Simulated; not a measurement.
# C₈H₁₀: one molecule under many settings, part 2 of 2

Gaussian basis; the settings change from run to run. The steps go on from the part before.

**8. wB97M-V/def2-mTZVP**

File in.yaml:

```yaml
crystal:
  periodic: [false, false, false]
  atoms:
    - {symbol: C, position_ang: [1.380698, -2.089841, -0.894745]}
    - {symbol: C, position_ang: [0.835360, -0.761311, -0.466809]}
    - {symbol: C, position_ang: [1.613055, 0.389435, -0.546010]}
    - {symbol: C, position_ang: [1.111567, 1.606665, -0.113868]}
    - {symbol: C, position_ang: [-0.173033, 1.692061, 0.398496]}
    - {symbol: C, position_ang: [-0.975549, 0.558790, 0.481175]}
    - {symbol: C, position_ang: [-2.379757, 0.645808, 0.997065]}
    - {symbol: C, position_ang: [-0.452785, -0.654423, 0.046369]}
    - {symbol: H, position_ang: [1.862625, -2.602667, -0.056298]}
    - {symbol: H, position_ang: [2.128888, -1.977795, -1.681643]}
    - {symbol: H, position_ang: [0.589997, -2.744633, -1.265949]}
    - {symbol: H, position_ang: [2.619488, 0.329438, -0.947357]}
    - {symbol: H, position_ang: [1.727548, 2.496926, -0.176853]}
    - {symbol: H, position_ang: [-0.559464, 2.648126, 0.736421]}
    - {symbol: H, position_ang: [-2.683570, -0.282314, 1.484991]}
    - {symbol: H, position_ang: [-3.084992, 0.831526, 0.180738]}
    - {symbol: H, position_ang: [-2.489955, 1.460890, 1.714714]}
    - {symbol: H, position_ang: [-1.070122, -1.546679, 0.109553]}
basis:
  gaussian: {orbitals: def2-mTZVP}
hamiltonian: {xc: {name: wB97M-V}}
```

Launch:

```
$ dft run in.yaml --threads 2 --pin off --events-out ev --progress --plain --max-ram 32768MiB --backend cpu
```

What it wrote:

```text
Functional definition: wB97M-V
  name "wB97M-V"
  cite "Mardirossian & Head-Gordon, J. Chem. Phys. 144, 214110 (2016) doi:10.1063/1.4952647"
  cite "Becke, J. Chem. Phys. 107, 8554 (1997) doi:10.1063/1.475007"
  cite "Vydrov & Van Voorhis, J. Chem. Phys. 133, 244103 (2010) doi:10.1063/1.3521275"
  # Of w^i u^j: cxij and so on, Table III.
  parameter omega = 0.3/bohr
  parameter cx = 0.15
  parameter cx01 = 1.007
  parameter cx10 = 0.259
  parameter css00 = 0.443
  parameter css04 = -1.437
  parameter css10 = -4.535
  parameter css20 = -3.390
  parameter css43 = 4.278
  parameter cos00 = 1.000
  parameter cos10 = 1.358
  parameter cos20 = 2.924
  parameter cos21 = -8.812
  parameter cos60 = -1.390
  parameter cos61 = 9.142
  parameter b = 6.0
  parameter c = 0.01
  gx(w, u) = 1 - cx + cx01*u + cx10*w
  gss(w, u) = css00 + css04*u^4 + css10*w + css20*w^2 + css43*w^4*u^3
  gos(w, u) = cos00 + cos10*w + (cos20 + cos21*u)*w^2 + (cos60 + cos61*u)*w^6
  exchange = spin_sum(e_x_unif_sr(omega)*gx(b97_w, b97_u_x)) + cx*exact_x_sr(omega) + exact_x_lr(omega)
  correlation = spin_sum(e_c_pw_mod_same_spin*gss(b97_w, b97_u_same))
      + integral(e_c_pw_mod_opposite_spin*gos(b97_w_opposite, b97_u_opposite)) + vv10(b, c)
1912 factors; their error is unknown
478 factors; integrals over basis functions are off by at most 5.0e-6 eV
mean field evaluation 1: about -8450.4257 eV, gradient 5.6e1 eV
mean field evaluation 2: about -8454.7686 eV, gradient 3.6e1 eV
mean field evaluation 4: about -8457.7876 eV, gradient 1.5e0 eV
mean field evaluation 8: about -8457.8107 eV, gradient 9.9e-2 eV
mean field evaluation 16: about -8457.7254 eV, gradient 1.8e-4 eV
mean field -8457.72541291 eV, -310.8156760723 hartree, gradient 2.8e-5 eV, S^2 0.000000; 0 other end points of the search recorded, 0 dependent functions left out
reference -8457.72547154 eV, -310.8156782269 hartree; 29, 29 occupied and 153, 153 virtual orbitals, 1912 factors
Total energy: -8457.72547154 eV, -310.8156782269 hartree
```

It took 13 s on 2 threads of AMD EPYC 7R13, shared host; peak memory 0.75 GiB.

**9. PBE0-DH/6-31G**

Options: atoms shaken by 0.03 Å, high accuracy, the search for lower states set to off.

File in.yaml:

```yaml
crystal:
  periodic: [false, false, false]
  atoms:
    - {symbol: C, position_ang: [1.413106, -2.094050, -0.870329]}
    - {symbol: C, position_ang: [0.823390, -0.744564, -0.502277]}
    - {symbol: C, position_ang: [1.603443, 0.406471, -0.598103]}
    - {symbol: C, position_ang: [1.104720, 1.617816, -0.122633]}
    - {symbol: C, position_ang: [-0.178114, 1.739347, 0.395617]}
    - {symbol: C, position_ang: [-0.927729, 0.569098, 0.474300]}
    - {symbol: C, position_ang: [-2.423550, 0.625754, 1.002648]}
    - {symbol: C, position_ang: [-0.531842, -0.686690, 0.049015]}
    - {symbol: H, position_ang: [1.867437, -2.601949, -0.005365]}
    - {symbol: H, position_ang: [2.106252, -2.004531, -1.715994]}
    - {symbol: H, position_ang: [0.622101, -2.710905, -1.301941]}
    - {symbol: H, position_ang: [2.627906, 0.315560, -0.919666]}
    - {symbol: H, position_ang: [1.723169, 2.497514, -0.174817]}
    - {symbol: H, position_ang: [-0.557673, 2.664856, 0.698174]}
    - {symbol: H, position_ang: [-2.683637, -0.274647, 1.425557]}
    - {symbol: H, position_ang: [-3.056996, 0.842770, 0.195747]}
    - {symbol: H, position_ang: [-2.492536, 1.444722, 1.736478]}
    - {symbol: H, position_ang: [-1.044938, -1.572399, 0.109398]}
basis:
  gaussian: {orbitals: 6-31G}
hamiltonian: {xc: {name: PBE0-DH}}
accuracy: high
scf: {lower_state_search: off}
```

Launched as before.

What it wrote:

```text
Functional definition: PBE0-DH
  name "PBE0-DH"
  cite "Brémond & Adamo, J. Chem. Phys. 135, 024106 (2011) doi:10.1063/1.3604569"
  cite "Perdew, Burke & Ernzerhof, Phys. Rev. Lett. 77, 3865 (1996) doi:10.1103/PhysRevLett.77.3865"
  parameter a = 1/2
  parameter c = 1/8
  exchange = (1 - a)*pbe_x + a*exact_x
  correlation = (1 - c)*pbe_c + c*(mp2_os + mp2_ss)
these checks for a lower state are left out or cut short: stability, starts, cluster_reference, orbital_swaps, neighbouring_geometries, increment
2517 factors; integrals over basis functions are off by at most 4.3e-9 eV
mean field evaluation 1: about -8436.3002 eV, gradient 4.0e1 eV
mean field evaluation 2: about -8437.1811 eV, gradient 4.0e1 eV
mean field evaluation 4: about -8441.3573 eV, gradient 1.6e0 eV
mean field evaluation 8: about -8441.3768 eV, gradient 1.2e-1 eV
mean field evaluation 16: about -8441.3768 eV, gradient 1.9e-4 eV
mean field -8441.37682558 eV, -310.2148765693 hartree, gradient 4.7e-8 eV, S^2 0.000000; 0 other end points of the search recorded, 0 dependent functions left out
8 core orbitals not correlated: weight in the atoms' cores, before any rotation towards them, 1.000 or more for the frozen orbitals, at most 0.000 for the correlated occupied ones
reference -8441.37682704 eV, -310.2148766231 hartree; 21, 21 occupied and 63, 63 virtual orbitals, 2517 factors
second order -24.25915466 eV of doubles, -0.00000000 eV of singles
Total energy: -8444.40922137 eV, -310.3263150594 hartree
Checks for a lower state left out: stability, starts, cluster_reference, orbital_swaps, neighbouring_geometries, increment
```

Wall time 5.5 s (2 threads of AMD EPYC 7R13, shared host); peak memory 0.75 GiB.

**10. B97/ANO-RCC-VTZP**

File in.yaml:

```yaml
crystal:
  periodic: [false, false, false]
  atoms:
    - {symbol: C, position_ang: [1.380698, -2.089841, -0.894745]}
    - {symbol: C, position_ang: [0.835360, -0.761311, -0.466809]}
    - {symbol: C, position_ang: [1.613055, 0.389435, -0.546010]}
    - {symbol: C, position_ang: [1.111567, 1.606665, -0.113868]}
    - {symbol: C, position_ang: [-0.173033, 1.692061, 0.398496]}
    - {symbol: C, position_ang: [-0.975549, 0.558790, 0.481175]}
    - {symbol: C, position_ang: [-2.379757, 0.645808, 0.997065]}
    - {symbol: C, position_ang: [-0.452785, -0.654423, 0.046369]}
    - {symbol: H, position_ang: [1.862625, -2.602667, -0.056298]}
    - {symbol: H, position_ang: [2.128888, -1.977795, -1.681643]}
    - {symbol: H, position_ang: [0.589997, -2.744633, -1.265949]}
    - {symbol: H, position_ang: [2.619488, 0.329438, -0.947357]}
    - {symbol: H, position_ang: [1.727548, 2.496926, -0.176853]}
    - {symbol: H, position_ang: [-0.559464, 2.648126, 0.736421]}
    - {symbol: H, position_ang: [-2.683570, -0.282314, 1.484991]}
    - {symbol: H, position_ang: [-3.084992, 0.831526, 0.180738]}
    - {symbol: H, position_ang: [-2.489955, 1.460890, 1.714714]}
    - {symbol: H, position_ang: [-1.070122, -1.546679, 0.109553]}
basis:
  gaussian: {orbitals: ANO-RCC-VTZP}
hamiltonian: {xc: {name: B97}}
output: {forces: true}
```

Launch:

```
$ dft run in.yaml --threads 2 --pin off --events-out ev --progress --plain --max-ram 32768MiB --backend cuda --devices 0, --max-vram 18GiB
```

What it wrote:

```text
Functional definition: B97
  name "B97"
  cite "Becke, J. Chem. Phys. 107, 8554 (1997) doi:10.1063/1.475007"
  parameter cx = 0.1943
  parameter cx0 = 0.8094
  parameter cx1 = 0.5073
  parameter cx2 = 0.7481
  parameter css0 = 0.1737
  parameter css1 = 2.3487
  parameter css2 = -2.4868
  parameter cos0 = 0.9454
  parameter cos1 = 0.7471
  parameter cos2 = -4.5961
  exchange = spin_sum(e_x_unif_s*poly(b97_u_x, cx0, cx1, cx2)) + cx*exact_x
  correlation = spin_sum(e_c_pw_same_spin*poly(b97_u_same, css0, css1, css2))
      + integral(e_c_pw_opposite_spin*poly(b97_u_opposite, cos0, cos1, cos2))
2254 factors; their error is unknown
mean field evaluation 1: about -8449.2475 eV, gradient 7.6e1 eV
mean field evaluation 2: about -8444.5492 eV, gradient 8.5e1 eV
mean field evaluation 4: about -8463.2257 eV, gradient 5.4e0 eV
mean field evaluation 8: about -8463.2370 eV, gradient 4.1e-1 eV
mean field evaluation 16: about -8463.2373 eV, gradient 1.5e-4 eV
mean field -8463.23725297 eV, -311.0182324585 hartree, gradient 2.0e-5 eV, S^2 0.000000; 0 other end points of the search recorded, 0 dependent functions left out
the calculation of the forces begins
reference -8463.23729590 eV, -311.0182340362 hartree; 29, 29 occupied and 351, 351 virtual orbitals, 2254 factors
Total energy: -8463.23729590 eV, -311.0182340362 hartree
Relativity: scalar
Atom 0 at     1.380698    -2.089841    -0.894745 Å, force     0.106565    -0.259867    -0.091354 eV/Å
Atom 1 at     0.835360    -0.761311    -0.466809 Å, force     0.013020    -0.024859    -0.019236 eV/Å
Atom 2 at     1.613055     0.389435    -0.546010 Å, force     0.293929    -0.006279    -0.114894 eV/Å
Atom 3 at     1.111567     1.606665    -0.113868 Å, force     0.188705     0.272519    -0.018978 eV/Å
Atom 4 at    -0.173033     1.692061     0.398496 Å, force    -0.102318     0.282924     0.095631 eV/Å
Atom 5 at    -0.975549     0.558790     0.481175 Å, force    -0.026681     0.005405     0.020289 eV/Å
Atom 6 at    -2.379757     0.645808     0.997065 Å, force    -0.274127     0.017723     0.108545 eV/Å
Atom 7 at    -0.452785    -0.654423     0.046369 Å, force    -0.170622    -0.246450     0.017364 eV/Å
Atom 8 at     1.862625    -2.602667    -0.056298 Å, force     0.016661    -0.025987     0.011871 eV/Å
Atom 9 at     2.128888    -1.977795    -1.681643 Å, force     0.014407    -0.017194    -0.016168 eV/Å
Atom 10 at     0.589997    -2.744633    -1.265949 Å, force    -0.001261    -0.025699    -0.011698 eV/Å
Atom 11 at     2.619488     0.329438    -0.947357 Å, force     0.005647     0.010086     0.000671 eV/Å
Atom 12 at     1.727548     2.496926    -0.176853 Å, force     0.004027     0.006014    -0.000667 eV/Å
Atom 13 at    -0.559464     2.648126     0.736421 Å, force     0.007309     0.008704    -0.002152 eV/Å
Atom 14 at    -2.683570    -0.282314     1.484991 Å, force    -0.022698    -0.009031     0.014223 eV/Å
Atom 15 at    -3.084992     0.831526     0.180738 Å, force    -0.030925     0.005279    -0.010409 eV/Å
Atom 16 at    -2.489955     1.460890     1.714714 Å, force    -0.020108     0.008992     0.016682 eV/Å
Atom 17 at    -1.070122    -1.546679     0.109553 Å, force    -0.001528    -0.002280     0.000282 eV/Å
Dipole moment:    -0.043330    -0.062751     0.004441 e Å
```

Wall time 12 s (1 × H100 (card shared with other runs) with 2 threads of AMD EPYC 7R13, shared host); peak host memory 1.4 GiB.

Largest force 0.332 eV/Å, dipole 0.37 D.

**11. The runs in one table**

| level | charge | multiplicity | geometry | functions | energy (eV) | time |
| --- | --- | --- | --- | --- | --- | --- |
| B3LYP5/6-31G* | 0 | 1 | relaxed, point charge | 140 | -8453.832 | 3 s |
| SVWN5/aug-pcseg-2 | 0 | 3 | shaken | 598 | -8379.292 | 31 s |
| wB97X/6-31G* | 0 | 1 | shaken | 140 | -8451.695 | 14 s |
| B3LYP5/def2-SVP | 0 | 1 | relaxed | 162 | -8447.713 | 14 s |
| wPBEh/6-31G | 0 | 1 | shaken, point charge | 92 | -8441.683 | 2.5 s |
| revPBE/def2-TZVP | 0 | 1 | relaxed | 308 | -8459.915 | 4.6 s |
| wB97M-V/def2-mTZVP | 0 | 1 | relaxed | 182 | -8457.725 | 13 s |
| PBE0-DH/6-31G | 0 | 1 | shaken | 92 | -8444.409 | 5.5 s |
| B97/ANO-RCC-VTZP | 0 | 1 | relaxed | 380 | -8463.237 | 12 s |

**12. What came out**

What follows sums up all 2 parts.

```
                                         quantity                    value
                                             runs                        9
                                         quickest       wPBEh/6-31G, 2.5 s
                                          slowest  SVWN5/aug-pcseg-2, 31 s
spread of total energies, same state and geometry                  15.5 eV
```

SVWN5/aug-pcseg-2 took 12 times as long as wPBEh/6-31G. The jobs differ in tasks and options as well as level. The totals spread over 16 eV; they can't be compared across methods or bases. At the PBE0-D4/def2-TZVP geometry and in the same state, runs without warnings or point charges leave forces up to 0.33 eV/Å (B97/ANO-RCC-VTZP).
